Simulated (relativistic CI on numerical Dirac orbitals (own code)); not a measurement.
**Zn IV (Zn³⁺): levels and lines**

Aim: the low levels of Zn³⁺, their labels and the strongest lines; further runs change one setting each.

Program: relativistic CI on numerical Dirac orbitals (own code) version 3. Level of theory: Dirac-Coulomb-Breit CI, KLI orbitals optimised for each configuration, model QED (radiative potential, 1s self-energy scaled to tabulated hydrogen-like ionisation energies), valence Slater integrals scaled by 0.85, P86 correlation energy added to each configuration. These are calculated values, not measurements, unless marked.

## 1. The atom as given

| Quantity | Value |
| --- | --- |
| ion | Zn³⁺ (Zn IV) |
| nuclear charge | 30 |
| electrons | 27 |
| isotope | A = 64 |
| first configuration typed | [Ar] 3d9 |

The outer shells:

first configuration typed
```
[Ar] core
3d [↑↓][↑↓][↑↓][↑↓][↑ ]
```

## 2. Base run

Input settings:

```ini
atom Zn  Z=30  charge=3  electrons=27
nucleus A=64  rms_radius_fm=3.9283
hamiltonian dirac-coulomb  breit=on  qed=on  c_scale=1
orbitals kli  potential=per-configuration
slater_scale 0.85
correlation p86
mixing on
configurations
  [Ar] 3d9
  [Ar] 3d8 4s
  [Ar] 3d8 4p
  [Ar] 3d8 4d
  [Ar] 3d8 5s
  [Ar] 3d7 4s2
  [Ar] 3d8 5p
  [Ar] 3d8 4f
  [Ar] 3d8 5d
  [Ne] 3s2 3p5 3d10
  [Ar] 3d8 6s
  [Ar] 3d7 4s 4p
  [Ar] 3d8 6p
  [Ar] 3d8 5f
  [Ar] 3d8 5g
  [Ar] 3d8 6d
  [Ar] 3d7 4p2
  [Ar] 3d7 4s 4d
end
```

Command:

```
python run_levels.py task.json out
```

One command runs all members of the session, one after another, from task.json.

## 4. No correlation estimate

Settings: those of step 2 with these lines changed.

```diff
@@ -5,3 +5,3 @@
 slater_scale 0.85
-correlation p86
+correlation none
 mixing on
```

## 5. Slater integrals scaled by 1

Settings: those of step 4 with these lines changed.

```diff
@@ -4,4 +4,4 @@
 orbitals kli  potential=per-configuration
-slater_scale 0.85
-correlation none
+slater_scale 1
+correlation p86
 mixing on
```

## 6. Without QED terms

Settings: those of step 5 with these lines changed.

```diff
@@ -2,5 +2,5 @@
 nucleus A=64  rms_radius_fm=3.9283
-hamiltonian dirac-coulomb  breit=on  qed=on  c_scale=1
+hamiltonian dirac-coulomb  breit=on  qed=off  c_scale=1
 orbitals kli  potential=per-configuration
-slater_scale 1
+slater_scale 0.85
 correlation p86
```

## 7. Non-relativistic limit (c × 1000)

Settings: those of step 6 with these lines changed.

```diff
@@ -2,3 +2,3 @@
 nucleus A=64  rms_radius_fm=3.9283
-hamiltonian dirac-coulomb  breit=on  qed=off  c_scale=1
+hamiltonian dirac-coulomb  breit=off  qed=off  c_scale=1000
 orbitals kli  potential=per-configuration
```

(Steps that only read results are left out.)

Before running it: what results should come out? Wanted: lowest level; first excitation; lowest level of the other parity; fastest E1 line; ionisation energy; mean error of paired levels.

**Answer**, as computed:

| run | time | mean size of shift, levels followed (cm⁻¹) | lowest level | ionisation energy (eV) | mean error to measured (cm⁻¹) |
| --- | --- | --- | --- | --- | --- |
| main run | 1.8 s | 0 | 3d9 2D5/2 | 58.691 | 3689 |
| no correlation estimate | 1.8 s | 5680 | 3d9 2D5/2 | 57.307 | 10424 |
| Slater integrals scaled by 1 | 1.8 s | 1482 | 3d9 2D5/2 | 58.405 | - |
| without QED terms | 1.3 s | 119 | 3d9 2D5/2 | 58.688 | 3744 |
| non-relativistic limit (c × 1000) | 1 s | 5923 | 3d9 2D5/2 | - | - |

The measured ionisation energy (NIST) is 59.573 eV.

```
                                                                         quantity                                      value
                                                                     lowest level                                  3d9 2D5/2
                                                                 first excitation                     3d9 2D3/2, 2672.8 cm⁻¹
                                                 lowest level of the other parity                 3d8 4p 4D°7/2, 197749 cm⁻¹
                                                              levels in the model                                       1457
fastest E1 line (by rate) to the lowest level among the lowest 400 of 1457 levels  27.45 nm, from 3d8 4f 2F°7/2 + 3d8 5p 2F°
                                                                ionisation energy                                  58.691 eV
                                               ionisation energy, measured (NIST)                                  59.573 eV
                                                      mean error of paired levels                          3689 cm⁻¹ over 55
```

In words: The lowest level is 3d9 2D5/2, 100 % pure in LS and 100 % in jj coupling; over the low levels the means are 90 and 71 %, so LS coupling describes them better. The ionisation energy from the two ground configurations alone is 1.5 % below the measured value. Of the changes tried, the run «non-relativistic limit (c × 1000)» moves the low levels most, by 5923 cm⁻¹ on average. No change brings the levels clearly nearer the measured ones. The scale of 0.85 was itself chosen against such measured levels. Near neutrality, missing correlation can shift configurations against each other by thousands of cm⁻¹. Lifetimes count radiative decay inside the model alone.

**Sources of the measured values.**

NIST reports: ionisation energy of Zn³⁺ 59.573 ± 0.019 eV.

Time and hardware: 5 timed runs behind this needed 1 to 1.8 s of wall time each (median 1.8 s), on one thread (processor not recorded).
